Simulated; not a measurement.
# SiH₂Br (doublet): correlated methods under varied settings at distance Br1–H2 along a hydrogen transfer = 1.718 Å, part 2 of 2

Gaussian basis; the settings change from run to run. The steps go on from the part before.

### 7 CCSDT on UHF/cc-pVDZ

in.yaml

```yaml
crystal:
  periodic: [false, false, false]
  atoms:
    - {symbol: Br, position_ang: [-2.132109, 0.369878, 0.000000]}
    - {symbol: H, position_ang: [-0.414109, 0.369878, 0.000000]}
    - {symbol: Si, position_ang: [1.074891, 0.369878, 0.000000]}
    - {symbol: H, position_ang: [1.471326, -1.109635, 0.000000]}
basis:
  gaussian: {orbitals: cc-pVDZ}
magnetization: {spin_polarized: true, initial_magnetization: 1}
correlation: {method: ccsdt, electrons: outside_noble_gas}
scf: {lower_state_search: off}
```

Started as:

```sh
$ dft run in.yaml --threads 1 --pin off --events-out ev --progress --plain --max-ram 2393MiB
```

Log:

```text
Functional definition: HF
  name "HF"
  cite "Fock, Z. Phys. 61, 126 (1930) doi:10.1007/BF01340294"
  parent pbe
  exchange = exact_x
  correlation = 0
these checks for a lower state are left out or cut short: stability, starts, cluster_reference, orbital_swaps, neighbouring_geometries, increment
1036 factors; integrals over basis functions are off by at most 2.4e-7 eV
mean field evaluation 1: about -77887.4384 eV, gradient 1.1e1 eV
mean field evaluation 2: about -77887.4404 eV, gradient 1.1e1 eV
mean field evaluation 4: about -77888.7826 eV, gradient 1.8e0 eV
mean field evaluation 8: about -77888.9609 eV, gradient 1.2e-1 eV
mean field -77888.96182661 eV, -2862.3665520933 hartree, gradient 9.9e-6 eV, S^2 0.790744; 0 other end points of the search recorded, 0 dependent functions left out
19 core orbitals not correlated: weight in the atoms' cores, before any rotation towards them, 1.000 or more for the frozen orbitals, at most 0.000 for the correlated occupied ones
reference -77888.96182661 eV, -2862.3665520933 hartree; 7, 6 occupied and 29, 30 virtual orbitals, 1036 factors
second order -5.41878786 eV of doubles, -0.00000000 eV of singles
cycle   1  -6.14811307 eV  change   -7.3e-1 eV  update   8.2e-2
cycle   2  -6.54825864 eV  change   -4.0e-1 eV  update   3.9e-2
cycle   3  -6.63879784 eV  change   -9.1e-2 eV  update   2.2e-2
cycle   4  -6.64309925 eV  change   -4.3e-3 eV  update   1.1e-2
cycle   5  -6.64405340 eV  change   -9.5e-4 eV  update   7.5e-3
cycle   6  -6.64674266 eV  change   -2.7e-3 eV  update   4.5e-3
cycle   7  -6.64756422 eV  change   -8.2e-4 eV  update   2.9e-3
cycle   8  -6.64773266 eV  change   -1.7e-4 eV  update   1.7e-3
cycle   9  -6.64856953 eV  change   -8.4e-4 eV  update   9.6e-4
cycle  10  -6.64848677 eV  change    8.3e-5 eV  update   5.7e-4
cycle  11  -6.64829573 eV  change    1.9e-4 eV  update   3.7e-4
cycle  12  -6.64841652 eV  change   -1.2e-4 eV  update   2.1e-4
cycle  13  -6.64848143 eV  change   -6.5e-5 eV  update   1.2e-4
cycle  14  -6.64856871 eV  change   -8.7e-5 eV  update   6.8e-5
cycle  15  -6.64862333 eV  change   -5.5e-5 eV  update   3.7e-5
cycle  16  -6.64863621 eV  change   -1.3e-5 eV  update   2.3e-5
cycle  17  -6.64863748 eV  change   -1.3e-6 eV  update   1.5e-5
cycle  18  -6.64863589 eV  change    1.6e-6 eV  update   9.4e-6
cycle  19  -6.64863581 eV  change    7.9e-8 eV  update   5.5e-6
cycle  20  -6.64863967 eV  change   -3.9e-6 eV  update   3.8e-6
cycle  21  -6.64864153 eV  change   -1.9e-6 eV  update   2.2e-6
cycle  22  -6.64864174 eV  change   -2.1e-7 eV  update   1.4e-6
Total energy: -77895.61046834 eV, -2862.6108851705 hartree
Checks for a lower state left out: stability, starts, cluster_reference, orbital_swaps, neighbouring_geometries, increment
```

It took 14 s on 1 thread of Arm Neoverse V2, shared host; peak memory 0.25 GiB.

From the report: ⟨S²⟩ of the determinant 0.791 (pure doublet: 0.75); correlation -6.6486 eV; T1 0.021; largest double amplitude 0.08.

### 8 CCSD on UHF/cc-pVDZ

Edit in.yaml of step 7 so:

```diff
@@ -10,3 +10,2 @@
 magnetization: {spin_polarized: true, initial_magnetization: 1}
-correlation: {method: ccsdt, electrons: outside_noble_gas}
-scf: {lower_state_search: off}
+correlation: {method: ccsd, electrons: valence, diis_vectors: 1}
```

Same command.

Log:

```text
Functional definition: HF
  name "HF"
  cite "Fock, Z. Phys. 61, 126 (1930) doi:10.1007/BF01340294"
  parent pbe
  exchange = exact_x
  correlation = 0
588 factors; integrals over basis functions are off by at most 1.9e-3 eV
mean field evaluation 1: about -77887.4389 eV, gradient 1.1e1 eV
mean field evaluation 2: about -77887.4404 eV, gradient 1.1e1 eV
mean field evaluation 4: about -77888.7824 eV, gradient 1.8e0 eV
mean field evaluation 8: about -77888.9608 eV, gradient 1.2e-1 eV
mean field evaluation 16: about -77888.9618 eV, gradient 5.8e-3 eV
mean field evaluation 32: about -77889.0461 eV, gradient 5.2e-3 eV
mean field evaluation 64: about -77888.9127 eV, gradient 1.6e0 eV
mean field evaluation 96: about -77887.2108 eV, gradient 2.1e-5 eV
mean field evaluation 128: about -77888.4182 eV, gradient 3.1e0 eV
mean field evaluation 160: about -77888.7127 eV, gradient 5.5e-4 eV
mean field evaluation 192: about -77889.0438 eV, gradient 2.0e-1 eV
mean field evaluation 224: about -77885.2731 eV, gradient 1.1e1 eV
mean field evaluation 256: about -77887.2091 eV, gradient 3.8e-2 eV
mean field evaluation 288: about -77887.2436 eV, gradient 2.9e-2 eV
mean field evaluation 320: about -77882.7504 eV, gradient 7.2e0 eV
mean field evaluation 352: about -77888.0427 eV, gradient 2.3e0 eV
mean field evaluation 384: about -77887.3824 eV, gradient 3.2e-4 eV
mean field evaluation 416: about -77886.1063 eV, gradient 3.2e-1 eV
mean field evaluation 448: about -77888.0693 eV, gradient 2.7e0 eV
mean field evaluation 480: about -77887.8932 eV, gradient 1.1e-1 eV
mean field evaluation 512: about -77886.9840 eV, gradient 2.6e-3 eV
mean field evaluation 544: about -77887.2065 eV, gradient 2.8e-1 eV
mean field evaluation 576: about -77886.4400 eV, gradient 1.8e0 eV
mean field evaluation 608: about -77886.7780 eV, gradient 1.1e0 eV
mean field evaluation 640: about -77887.2088 eV, gradient 2.1e-2 eV
mean field evaluation 672: about -77886.5083 eV, gradient 2.1e-2 eV
mean field -77889.04619010 eV, -2862.3696523943 hartree, gradient 2.6e-6 eV, S^2 1.130490; 24 other end points of the search recorded, 0 dependent functions left out
determinant -77889.04619010 eV, -2862.3696523943 hartree, with singles and doubles -77895.68062479 eV, -2862.6134633724 hartree
determinant -77888.71270258 eV, -2862.3573969542 hartree, with singles and doubles -77895.10995871 eV, -2862.5924917806 hartree
determinant -77888.20645135 eV, -2862.3387925644 hartree, with singles and doubles -77894.95058229 eV, -2862.5866348055 hartree
determinant -77888.20111025 eV, -2862.3385962829 hartree, with singles and doubles -77895.32458462 eV, -2862.6003791375 hartree
determinant -77887.89343914 eV, -2862.3272895779 hartree, with singles and doubles -77895.12683114 eV, -2862.5931118310 hartree
determinant -77887.38237234 eV, -2862.3085082195 hartree, with singles and doubles -77893.94531878 eV, -2862.5496920528 hartree
determinant -77887.24884049 eV, -2862.3036010145 hartree, with singles and doubles -77893.56671809 eV, -2862.5357787341 hartree
determinant -77887.21083184 eV, -2862.3022042223 hartree, with singles and doubles -77893.25491264 eV, -2862.5243200950 hartree
determinant -77887.20811689 eV, -2862.3021044500 hartree, with singles and doubles -77893.52139718 eV, -2862.5341132211 hartree
determinant -77887.09163519 eV, -2862.2978238262 hartree, with singles and doubles -77893.27705527 eV, -2862.5251338216 hartree
determinant -77886.98398914 eV, -2862.2938679071 hartree, with singles and doubles -77893.66662495 eV, -2862.5394502435 hartree
determinant -77886.91736424 eV, -2862.2914194870 hartree, with singles and doubles -77893.59081361 eV, -2862.5366642279 hartree
determinant -77886.51065791 eV, -2862.2764733050 hartree, with singles and doubles -77892.88564398 eV, -2862.5107497221 hartree
determinant -77886.47000773 eV, -2862.2749794387 hartree, with singles and doubles -77892.85872611 eV, -2862.5097605085 hartree
determinant -77886.11415774 eV, -2862.2619021927 hartree, with singles and doubles -77893.20942995 eV, -2862.5226486369 hartree
determinant -77889.04619010 eV, -2862.3696523943 hartree, with singles and doubles -77895.74283516 eV, -2862.6157495613 hartree
determinant -77888.20111025 eV, -2862.3385962829 hartree, with singles and doubles -77895.69954627 eV, -2862.6141587239 hartree
determinant -77888.96177899 eV, -2862.3665503434 hartree, with singles and doubles -77895.75505221 eV, -2862.6161985296 hartree
14 core orbitals not correlated: weight in the atoms' cores, before any rotation towards them, 1.000 or more for the frozen orbitals, at most 0.000 for the correlated occupied ones
reference -77889.04619010 eV, -2862.3696523943 hartree; 12, 11 occupied and 29, 30 virtual orbitals, 588 factors
second order -5.54149899 eV of doubles, -0.00000000 eV of singles
cycle   1  -6.69664339 eV  change    1.7e-6 eV  update   4.4e-6
Total energy: -77895.74283349 eV, -2862.6157494998 hartree
```

It took 29 s on 1 thread of Arm Neoverse V2, shared host.

From the report: ⟨S²⟩ of the determinant 1.130 (pure doublet: 0.75); correlation -6.6966 eV; T1 0.061; largest double amplitude 0.06.

### 9 All runs side by side

Where basis and cores are those of an earlier UCCSDT(Q)/cc-pVDZ run (-77895.6223 eV), and the state is the same kind, the miss against it is given. † marks a result that the program doubts.

```tsv
level	correlated	functions	energy (eV)	from UCCSDT(Q) (meV)	time
NEVPT2(5,3)/6-31G (lowest root of an average) †	valence	46	-77884.3527		2.3 s
CASSCF(5,5)/cc-pVDZ (excited root 1 of an average)		55	-77889.1532		12 s
MRCISD+Q(relaxed)(7,5)/6-31G	outside noble gas	46	-77881.6172		5.5 s
BCCD on ROHF/def2-mTZVP	outside noble gas	64	-77895.7994		10 s
BCCD(T) on UHF/6-31G	outside noble gas	46	-77881.6110		20 s
CCSDT on UHF/cc-pVDZ	outside noble gas	55	-77895.6105	11.8	14 s
CCSD on UHF/cc-pVDZ	valence	55	-77895.7428		29 s
```

### 10 Results

This closing draws on all 2 parts.

```
quantity                                                   value
    runs                                                       7
quickest  NEVPT2(5,3)/6-31G (lowest root of an average) †, 2.3 s
 slowest                               CCSD on UHF/cc-pVDZ, 29 s
```

Total energies in different bases, with other cores or another treatment of relativity can't be set against each other. CCSD on UHF/cc-pVDZ took 12 times as long as NEVPT2(5,3)/6-31G (lowest root of an average) †; the jobs differ in more than the method.
